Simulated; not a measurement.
# Au: one atom moved over a plane

Aim: for Au, map the energy of atom 1 (Au) over a plane.

Computed with an electronic-structure code (DFT PBEsol, scalar-relativistic, plane waves, PAW, unless a step's input says otherwise).

2 further runs of the same task are left out: 2 set aside as unsound or not needed. Runs told in other sessions of the task aren't counted.

## 1. Starting point

Symmetry: Im-3m, No. 229, cubic system. Conventional cell: a = 3.242 Å, b = 3.242 Å, c = 3.242 Å, α = 90.00°, β = 90.00°, γ = 90.00°. Around Au (site symmetry m-3m) lie 8 Au at 2.81 Å.

Coordinates:

```
Au
1.0
    -3.24215   -3.24215    3.24215
    -3.24215    3.24215   -3.24215
     3.24215   -3.24215   -3.24215
Au
8
Direct
  0.50000 0.50000 0.50000
  0.00000 0.50000 0.50000
  0.50000 0.00000 0.50000
  0.00000 0.00000 0.50000
  0.50000 0.50000 0.00000
  0.00000 0.50000 0.00000
  0.50000 0.00000 0.00000
  0.00000 0.00000 0.00000
```

It goes back to an entry of the Materials Project, which need not be the stable form.

It is built from the cell relaxed beforehand with the same method (17.04 Å³/atom).

## 2. The reference: the undisturbed cell on the scan's mesh

Contents of input.yaml:

```yaml
crystal:
  lattice:
    - [-3.2421467888, -3.2421467888, 3.2421467888]
    - [-3.2421467888, 3.2421467888, -3.2421467888]
    - [3.2421467888, -3.2421467888, -3.2421467888]
  atoms:
    - { symbol: Au, position: [0.5, 0.5, 0.5] }
    - { symbol: Au, position: [0.0, 0.5, 0.5] }
    - { symbol: Au, position: [0.5, 0.0, 0.5] }
    - { symbol: Au, position: [0.0, 0.0, 0.5] }
    - { symbol: Au, position: [0.5, 0.5, 0.0] }
    - { symbol: Au, position: [0.0, 0.5, 0.0] }
    - { symbol: Au, position: [0.5, 0.0, 0.0] }
    - { symbol: Au, position: [0.0, 0.0, 0.0] }
basis:
  ecutwfc: 420
kpoints:
  mp_grid: { grid: [14, 14, 14] }
hamiltonian:
  xc: pbesol
scf:
  occupations: { method: gaussian, width: 0.15 }
output:
  forces: true
  stress: true
  eigenvalues: true
```

Launch:

```sh
> dft run input.yaml --threads 2 --pin off --max-ram 5120MiB --backend cpu --events-out ev --progress --plain --runs-dir out
```

Log, cut to the lines that bear on the results:

```text
Warning: RAYON_NUM_THREADS=2 ignored (pool sized by the plan → 2); use --threads N
[...]
Pseudopotentials: kind: paw
Pseudopotential: Au, paw, valence charge 19, recommended cutoff 420 eV (normal), Au.paw
Functional definition: PBEsol
[...]
Crystal: 8 atoms, lattice volume = 136.320 Å³
Basis set: ecut = 420 eV, 2659 PW (Γ), exchange–correlation on 80×80×80 points (8 copies of the dense FFT grid, shifted against one another)
Bands: 92, of which v1, the nominal top of the filled ones, is band 76 counted from 1 (75 counted from 0)
Symmetry: 384 space group operations
Space group: Im-3m (ITA 229), of the structure as read, at distance tolerance 5.1e-5 Å
k-points: 104 of 2744
[...]
SCF iter   1: F=—  HF=-104056.654536 eV  |F-HF|=—  |Δ(HF+E_count)|=         —  Δρ=6.39e-3  dr2=5.05e-2  ethr=1.77e-3  ⟨swp⟩=4.8  Hψ=29777  notcnv=0  defer=260
[...]
SCF iter   6: F=-104056.643002 eV  HF=-104056.643002 eV  |F-HF|=5.09e-10  |Δ(HF+E_count)|=   1.60e-8  Δρ=2.10e-6  dr2=2.84e-9  ethr=6.58e-11  ⟨swp⟩=9.5  Hψ=40874  notcnv=0
[...]
SCF converged after 6 iterations
Free energy (F): -104056.643002 eV
[...]
E sigma→0 (E₀):  -104056.633763 eV
Entropy (-TS):   -0.018478 eV (-2.310 meV/atom)
Fermi energy:    20.430942 eV
[...]
--- Forces (eV/Å), atoms counted from 1 ---
  atom   1  Au    -0.00000000     0.00000000    -0.00000000
  atom   2  Au     0.00000000    -0.00000000    -0.00000000
  atom   3  Au    -0.00000000    -0.00000000    -0.00000000
  atom   4  Au     0.00000000     0.00000000     0.00000000
  atom   5  Au    -0.00000000    -0.00000000    -0.00000000
  atom   6  Au     0.00000000    -0.00000000     0.00000000
  atom   7  Au    -0.00000000    -0.00000000    -0.00000000
  atom   8  Au     0.00000000     0.00000000     0.00000000
[...]
--- Stress (GPa, compression-positive) ---
        0.184734      -0.000000      -0.000000
       -0.000000       0.184734       0.000000
        0.000000       0.000000       0.184734
  P = ⅓ Tr σ = 0.1847 GPa (1.847 kbar)
--- Band table (eV; the first three rows and the last of 104) ---
[...]
```

It took 9 s on 2 threads of AMD EPYC 9R45 (Zen 5), shared host; peak memory 1.1 GiB.

The cell is repeated 8 times, 8 atoms in all. Reference values: F = -104056.6430 eV; pressure 0.18 GPa; largest force 0.000 eV/Å; gap on the mesh none (metal).

## 3. Next: one atom moved over a plane

Atom 1 (Au) is moved by p along (1.000, 0.000, 0.000) and q along (0.000, 0.000, 1.000) (Å), all else fixed; its images in the other cells move with it. Points alike by symmetry are run once.

## 4. Point p = -0.600, q = -0.600

input.yaml, as its differences from that of step 2:

```diff
@@ -6,3 +6,3 @@
   atoms:
-    - { symbol: Au, position: [0.5, 0.5, 0.5] }
+    - { symbol: Au, position: [0.5925312824, 0.6850625647, 0.5925312824] }
     - { symbol: Au, position: [0.0, 0.5, 0.5] }
```

Launch:

```sh
> dft run input.yaml --threads 2 --pin off --max-ram 5120MiB --backend cpu --events-out ev --progress --plain --runs-dir out
```

Log, cut to the lines that bear on the results:

```text
Warning: RAYON_NUM_THREADS=2 ignored (pool sized by the plan → 2); use --threads N
[...]
[... 3 set-up lines as earlier in the session ...]
[...]
Crystal: 8 atoms, lattice volume = 136.320 Å³
Basis set: ecut = 420 eV, 2659 PW (Γ), exchange–correlation on 80×80×80 points (8 copies of the dense FFT grid, shifted against one another)
Bands: 92, of which v1, the nominal top of the filled ones, is band 76 counted from 1 (75 counted from 0)
Symmetry: 4 space group operations
Space group: Fmm2 (ITA 42), of the structure as read, at distance tolerance 5.1e-5 Å
k-points: 428 of 2744 (time reversal used)
[...]
SCF iter   1: F=—  HF=-104051.758220 eV  |F-HF|=—  |Δ(HF+E_count)|=         —  Δρ=6.72e-3  dr2=6.05e-2  ethr=1.77e-3  ⟨swp⟩=5.4  Hψ=139096  notcnv=0  defer=1562
[...]
SCF iter   8: F=-104051.742374 eV  HF=-104051.742374 eV  |F-HF|=6.01e-9  |Δ(HF+E_count)|=   3.10e-8  Δρ=2.31e-6  dr2=9.94e-9  ethr=6.58e-11  ⟨swp⟩=10.4  Hψ=184794  notcnv=0
[...]
SCF converged after 8 iterations
Free energy (F): -104051.742374 eV
[...]
E sigma→0 (E₀):  -104051.729378 eV
Entropy (-TS):   -0.025992 eV (-3.249 meV/atom)
Fermi energy:    20.506373 eV
[...]
--- Forces (eV/Å), atoms counted from 1 ---
  atom   1  Au    11.66723393     0.00000000    11.66723393
  atom   2  Au     0.21766841    -0.00000000     0.21766841
  atom   3  Au    -5.61661476     9.15910859    -5.61661476
  atom   4  Au    -1.21009933     0.00000000     0.37993518
  atom   5  Au     0.21766841    -0.00000000     0.21766841
  atom   6  Au    -0.03915955     0.00000000    -0.03915955
  atom   7  Au     0.37993518     0.00000000    -1.21009933
  atom   8  Au    -5.61661476    -9.15910859    -5.61661476
[...]
--- Stress (GPa, compression-positive) ---
       15.853588       0.000000      10.741572
        0.000000      33.045086       0.000000
       10.741572       0.000000      15.853588
  P = ⅓ Tr σ = 21.5841 GPa (215.841 kbar)
--- Band table (eV; the first three rows and the last of 428) ---
[...]
```

Run time: 72 s. Hardware: 2 threads of AMD EPYC 9R45 (Zen 5), shared host; peak memory 3.2 GiB.

## 5. Point p = -0.600, q = 0.000

input.yaml, as its differences from that of step 4:

```diff
@@ -6,3 +6,3 @@
   atoms:
-    - { symbol: Au, position: [0.5925312824, 0.6850625647, 0.5925312824] }
+    - { symbol: Au, position: [0.5925312824, 0.5925312824, 0.5] }
     - { symbol: Au, position: [0.0, 0.5, 0.5] }
@@ -26 +26,5 @@
   eigenvalues: true
+  write_density: true
+  write_potential: true
+  elf: true
+  volumetric_format: npy
```

Launch:

```sh
> dft run input.yaml --threads 2 --pin off --max-ram 5120MiB --backend cpu --events-out ev --progress --plain --runs-dir out
```

Log, cut to the lines that bear on the results:

```text
Warning: RAYON_NUM_THREADS=2 ignored (pool sized by the plan → 2); use --threads N
[...]
[... 3 set-up lines as earlier in the session ...]
[...]
Crystal: 8 atoms, lattice volume = 136.320 Å³
Basis set: ecut = 420 eV, 2659 PW (Γ), exchange–correlation on 80×80×80 points (8 copies of the dense FFT grid, shifted against one another)
Bands: 92, of which v1, the nominal top of the filled ones, is band 76 counted from 1 (75 counted from 0)
Symmetry: 8 space group operations
Space group: I4mm (ITA 107), of the structure as read, at distance tolerance 5.1e-5 Å
k-points: 244 of 2744 (time reversal used)
[...]
SCF iter   1: F=—  HF=-104055.185547 eV  |F-HF|=—  |Δ(HF+E_count)|=         —  Δρ=6.81e-3  dr2=5.75e-2  ethr=1.77e-3  ⟨swp⟩=5.1  Hψ=70510  notcnv=0  defer=878
[...]
SCF iter   7: F=-104055.173380 eV  HF=-104055.173380 eV  |F-HF|=9.71e-9  |Δ(HF+E_count)|=   1.57e-8  Δρ=2.60e-6  dr2=1.67e-8  ethr=6.58e-11  ⟨swp⟩=14.0  Hψ=155742  notcnv=0
[...]
SCF converged after 7 iterations
Free energy (F): -104055.173380 eV
[...]
E sigma→0 (E₀):  -104055.162373 eV
Entropy (-TS):   -0.022015 eV (-2.752 meV/atom)
Fermi energy:    20.465274 eV
[...]
--- Forces (eV/Å), atoms counted from 1 ---
  atom   1  Au     5.26710099    -0.00000000     0.00000000
  atom   2  Au    -0.92879230    -1.66937293     1.66937293
  atom   3  Au    -0.92879230     1.66937293    -1.66937293
  atom   4  Au    -1.69213197     0.00000000     0.00000000
  atom   5  Au    -0.92879230     1.66937293     1.66937293
  atom   6  Au     0.07009736     0.00000000     0.00000000
  atom   7  Au     0.07009736    -0.00000000     0.00000000
  atom   8  Au    -0.92879230    -1.66937293    -1.66937293
[...]
--- Stress (GPa, compression-positive) ---
        6.112091       0.000000       0.000000
        0.000000       9.604127       0.000000
       -0.000000       0.000000       9.604127
  P = ⅓ Tr σ = 8.4401 GPa (84.401 kbar)
--- Band table (eV; the first three rows and the last of 244) ---
[...]
```

Wall time 52 s (2 threads of AMD EPYC 9R45 (Zen 5), shared host); peak memory 2 GiB.

The maps below are laid out on this run's own conventional cell (a, b, c = 6.484, 6.484, 6.484 Å).

Density in a lattice plane of the grid's cell (edges 6.48 and 6.48 Å, at 0.000 of the third edge), which holds Au.

Ten even steps from ' ' (0.13 e/Å³) to '@' (14.98 e/Å³):
```
##++--..          ..--++##++--..          ..--++
--::..              ..::--::..              ..::
                                                
                                                
                                                
                                                
                                                
--::..              ..::--::..              ..::
##++--..          ..--++##++--..          ..--++
@@##==..          ..==##@@##==..          ..==##
##++--..          ..--++##++--..          ..--++
--::..              ..::--::..              ..::
                                                
                                                
                                                
                                                
                                                
--::..              ..::--::..              ..::
##++--..          ..--++##++--..          ..--++
@@##==..          ..==##@@##==..          ..==##
```
Columns run along the first of these edges and rows up along the second, over one cell in 24 and 20 even steps from the bottom left corner. Atoms in the plane (fractional): Au at (0.50, 0.00), Au at (0.50, 0.50), Au at (0.00, 0.50), Au at (0.00, 0.00).

ELF in the same plane.

Values, 12 rows by 12 columns:
```
0.59 0.48 0.25 0.17 0.25 0.48 0.59 0.47 0.25 0.17 0.25 0.47
0.32 0.25 0.19 0.16 0.19 0.25 0.32 0.26 0.19 0.16 0.19 0.26
0.15 0.16 0.15 0.14 0.15 0.16 0.15 0.15 0.15 0.14 0.15 0.15
0.31 0.25 0.18 0.15 0.18 0.25 0.31 0.24 0.18 0.15 0.18 0.24
0.59 0.48 0.25 0.15 0.25 0.48 0.59 0.48 0.25 0.16 0.25 0.48
0.78 0.59 0.31 0.15 0.31 0.59 0.78 0.59 0.31 0.15 0.31 0.59
0.59 0.47 0.25 0.17 0.25 0.47 0.59 0.48 0.25 0.16 0.25 0.48
0.32 0.26 0.19 0.16 0.19 0.26 0.32 0.25 0.19 0.16 0.19 0.25
0.15 0.15 0.15 0.14 0.15 0.15 0.15 0.16 0.15 0.14 0.15 0.16
0.31 0.24 0.18 0.15 0.18 0.24 0.31 0.25 0.18 0.15 0.18 0.25
0.59 0.48 0.25 0.16 0.25 0.48 0.59 0.48 0.25 0.15 0.25 0.48
0.79 0.59 0.31 0.15 0.31 0.59 0.78 0.59 0.31 0.15 0.31 0.59
```
Columns run along the first of these edges and rows up along the second, over one cell in 12 and 12 even steps from the bottom left corner. Atoms in the plane (fractional): Au at (0.50, 0.00), Au at (0.50, 0.50), Au at (0.00, 0.50), Au at (0.00, 0.00).

Both are smooth fields of the valence electrons: close to the nuclei they are not physical.

## 6. At p = -0.600, q = -0.300

input.yaml, as its differences from that of step 5:

```diff
@@ -6,3 +6,3 @@
   atoms:
-    - { symbol: Au, position: [0.5925312824, 0.5925312824, 0.5] }
+    - { symbol: Au, position: [0.5925312824, 0.6387969236, 0.5462656412] }
     - { symbol: Au, position: [0.0, 0.5, 0.5] }
@@ -26,5 +26 @@
   eigenvalues: true
-  write_density: true
-  write_potential: true
-  elf: true
-  volumetric_format: npy
```

Launch:

```sh
> dft run input.yaml --threads 2 --pin off --max-ram 5120MiB --backend cpu --events-out ev --progress --plain --runs-dir out
```

Log, cut to the lines that bear on the results:

```text
Warning: RAYON_NUM_THREADS=2 ignored (pool sized by the plan → 2); use --threads N
[...]
[... 3 set-up lines as earlier in the session ...]
[...]
Crystal: 8 atoms, lattice volume = 136.320 Å³
Basis set: ecut = 420 eV, 2659 PW (Γ), exchange–correlation on 80×80×80 points (8 copies of the dense FFT grid, shifted against one another)
Bands: 92, of which v1, the nominal top of the filled ones, is band 76 counted from 1 (75 counted from 0)
Symmetry: 2 space group operations
Space group: Cm (ITA 8), of the structure as read, at distance tolerance 5.1e-5 Å
k-points: 744 of 2744 (time reversal used)
[...]
SCF iter   1: F=—  HF=-104054.345426 eV  |F-HF|=—  |Δ(HF+E_count)|=         —  Δρ=6.74e-3  dr2=5.76e-2  ethr=1.77e-3  ⟨swp⟩=5.1  Hψ=214804  notcnv=0  defer=2700
[...]
SCF iter   7: F=-104054.333944 eV  HF=-104054.333944 eV  |F-HF|=4.69e-8  |Δ(HF+E_count)|=   1.62e-7  Δρ=4.79e-6  dr2=7.05e-8  ethr=6.58e-11  ⟨swp⟩=10.3  Hψ=323603  notcnv=0
[...]
SCF converged after 7 iterations
Free energy (F): -104054.333944 eV
[...]
E sigma→0 (E₀):  -104054.322586 eV
Entropy (-TS):   -0.022715 eV (-2.839 meV/atom)
Fermi energy:    20.478248 eV
[...]
--- Forces (eV/Å), atoms counted from 1 ---
  atom   1  Au     6.85114942     0.00000000     5.65035532
  atom   2  Au    -0.15694459    -0.50213832     0.64804708
  atom   3  Au    -2.57482594     4.26803699    -3.44295536
  atom   4  Au    -1.55192961     0.00000000     0.24005166
  atom   5  Au    -0.15694459     0.50213832     0.64804708
  atom   6  Au     0.03844482     0.00000000    -0.00785710
  atom   7  Au     0.12589061     0.00000000    -0.29273307
  atom   8  Au    -2.57482594    -4.26803699    -3.44295536
[...]
--- Stress (GPa, compression-positive) ---
        8.479442       0.000000       5.562103
        0.000000      15.378407       0.000000
        5.562103       0.000000      11.393467
  P = ⅓ Tr σ = 11.7504 GPa (117.504 kbar)
--- Band table (eV; the first three rows and the last of 744) ---
[...]
```

Wall time 1.9 min (2 threads of AMD EPYC 9R45 (Zen 5), shared host); peak memory 4.4 GiB.

## 7. At p = -0.300, q = 0.000

input.yaml, as its differences from that of step 6:

```diff
@@ -6,3 +6,3 @@
   atoms:
-    - { symbol: Au, position: [0.5925312824, 0.6387969236, 0.5462656412] }
+    - { symbol: Au, position: [0.5462656412, 0.5462656412, 0.5] }
     - { symbol: Au, position: [0.0, 0.5, 0.5] }
```

Launch:

```sh
> dft run input.yaml --threads 2 --pin off --max-ram 5120MiB --backend cpu --events-out ev --progress --plain --runs-dir out
```

Log, cut to the lines that bear on the results:

```text
[...]
SCF converged after 6 iterations
Free energy (F): -104056.294132 eV
[...]
E sigma→0 (E₀):  -104056.284584 eV
Entropy (-TS):   -0.019096 eV (-2.387 meV/atom)
Fermi energy:    20.443008 eV
[...]
--- Forces (eV/Å), atoms counted from 1 ---
  atom   1  Au     2.36345486    -0.00000000     0.00000000
  atom   2  Au    -0.51476379    -0.69662585     0.69662585
  atom   3  Au    -0.51476379     0.69662585    -0.69662585
  atom   4  Au    -0.40892578     0.00000000    -0.00000000
  atom   5  Au    -0.51476379     0.69662585     0.69662585
  atom   6  Au     0.05225888     0.00000000    -0.00000000
  atom   7  Au     0.05225888    -0.00000000    -0.00000000
  atom   8  Au    -0.51476379    -0.69662585    -0.69662585
[...]
--- Stress (GPa, compression-positive) ---
        1.522699       0.000000       0.000000
        0.000000       2.576376       0.000000
        0.000000       0.000000       2.576376
  P = ⅓ Tr σ = 2.2252 GPa (22.252 kbar)
--- Band table (eV; the first three rows and the last of 244) ---
[...]
```

Wall time 34 s (2 threads of AMD EPYC 9R45 (Zen 5), shared host); peak memory 2 GiB.

## 8. At p = -0.300, q = -0.300

input.yaml, as its differences from that of step 7:

```diff
@@ -6,3 +6,3 @@
   atoms:
-    - { symbol: Au, position: [0.5462656412, 0.5462656412, 0.5] }
+    - { symbol: Au, position: [0.5462656412, 0.5925312824, 0.5462656412] }
     - { symbol: Au, position: [0.0, 0.5, 0.5] }
```

Launch:

```sh
> dft run input.yaml --threads 2 --pin off --max-ram 5120MiB --backend cpu --events-out ev --progress --plain --runs-dir out
```

Log, cut to the lines that bear on the results:

```text
Warning: RAYON_NUM_THREADS=2 ignored (pool sized by the plan → 2); use --threads N
[...]
[... 3 set-up lines as earlier in the session ...]
[...]
Crystal: 8 atoms, lattice volume = 136.320 Å³
Basis set: ecut = 420 eV, 2659 PW (Γ), exchange–correlation on 80×80×80 points (8 copies of the dense FFT grid, shifted against one another)
Bands: 92, of which v1, the nominal top of the filled ones, is band 76 counted from 1 (75 counted from 0)
[... 2 set-up lines as earlier in the session ...]
k-points: 428 of 2744 (time reversal used)
[...]
SCF iter   1: F=—  HF=-104055.833243 eV  |F-HF|=—  |Δ(HF+E_count)|=         —  Δρ=6.62e-3  dr2=5.45e-2  ethr=1.77e-3  ⟨swp⟩=4.9  Hψ=122127  notcnv=0  defer=1466
[...]
SCF iter   7: F=-104055.821595 eV  HF=-104055.821595 eV  |F-HF|=1.80e-8  |Δ(HF+E_count)|=   5.26e-8  Δρ=2.81e-6  dr2=2.58e-8  ethr=6.58e-11  ⟨swp⟩=10.2  Hψ=179217  notcnv=0
[...]
SCF converged after 7 iterations
Free energy (F): -104055.821595 eV
[...]
E sigma→0 (E₀):  -104055.811754 eV
Entropy (-TS):   -0.019683 eV (-2.460 meV/atom)
Fermi energy:    20.454390 eV
[...]
--- Forces (eV/Å), atoms counted from 1 ---
  atom   1  Au     3.18988039     0.00000000     3.18988039
  atom   2  Au     0.11960682     0.00000000     0.11960682
  atom   3  Au    -1.58792759     1.98292542    -1.58792759
  atom   4  Au    -0.37387571     0.00000000     0.08495744
  atom   5  Au     0.11960682     0.00000000     0.11960682
  atom   6  Au     0.03568120     0.00000000     0.03568120
  atom   7  Au     0.08495744     0.00000000    -0.37387571
  atom   8  Au    -1.58792759    -1.98292542    -1.58792759
[...]
--- Stress (GPa, compression-positive) ---
        4.000137       0.000000       2.951288
        0.000000       5.782627       0.000000
        2.951288       0.000000       4.000137
  P = ⅓ Tr σ = 4.5943 GPa (45.943 kbar)
--- Band table (eV; the first three rows and the last of 428) ---
[...]
```

It took 65 s on 2 threads of AMD EPYC 9R45 (Zen 5), shared host; peak memory 3.2 GiB.

## 9. The scan collected

Energy above the undisturbed cell in eV/cell; points alike by symmetry are filled in, and a dash was not computed:

```
 p \ q  -0.600  -0.300  0.000  0.300  0.600
-0.600   4.901   2.309  1.470  2.309  4.901
-0.300   2.309   0.821  0.349  0.821  2.309
 0.000   1.470   0.349  0.000  0.349  1.470
 0.300   2.309   0.821  0.349  0.821  2.309
 0.600   4.901   2.309  1.470  2.309  4.901
```

Pressure in GPa:

| p \ q | -0.600 | -0.300 | 0.000 | 0.300 | 0.600 |
| --- | --- | --- | --- | --- | --- |
| -0.600 | 21.6 | 11.8 | 8.4 | 11.8 | 21.6 |
| -0.300 | 11.8 | 4.6 | 2.2 | 4.6 | 11.8 |
| 0.000 | 8.4 | 2.2 | 0.2 | 2.2 | 8.4 |
| 0.300 | 11.8 | 4.6 | 2.2 | 4.6 | 11.8 |
| 0.600 | 21.6 | 11.8 | 8.4 | 11.8 | 21.6 |

## 10. Summary of results

```
                         quantity                                       value
                    highest point  4.901 eV/cell at (p, q) = (-0.600, -0.600)
lowest point away from the origin            0.349 eV/cell at (-0.300, 0.000)
```

**Reading.** No computed point lies below the origin. The runs treat Au without spin-orbit coupling. Where forces pass 15 eV/Å atoms stand far too close, the PAW spheres overlap strongly and those numbers are rough.
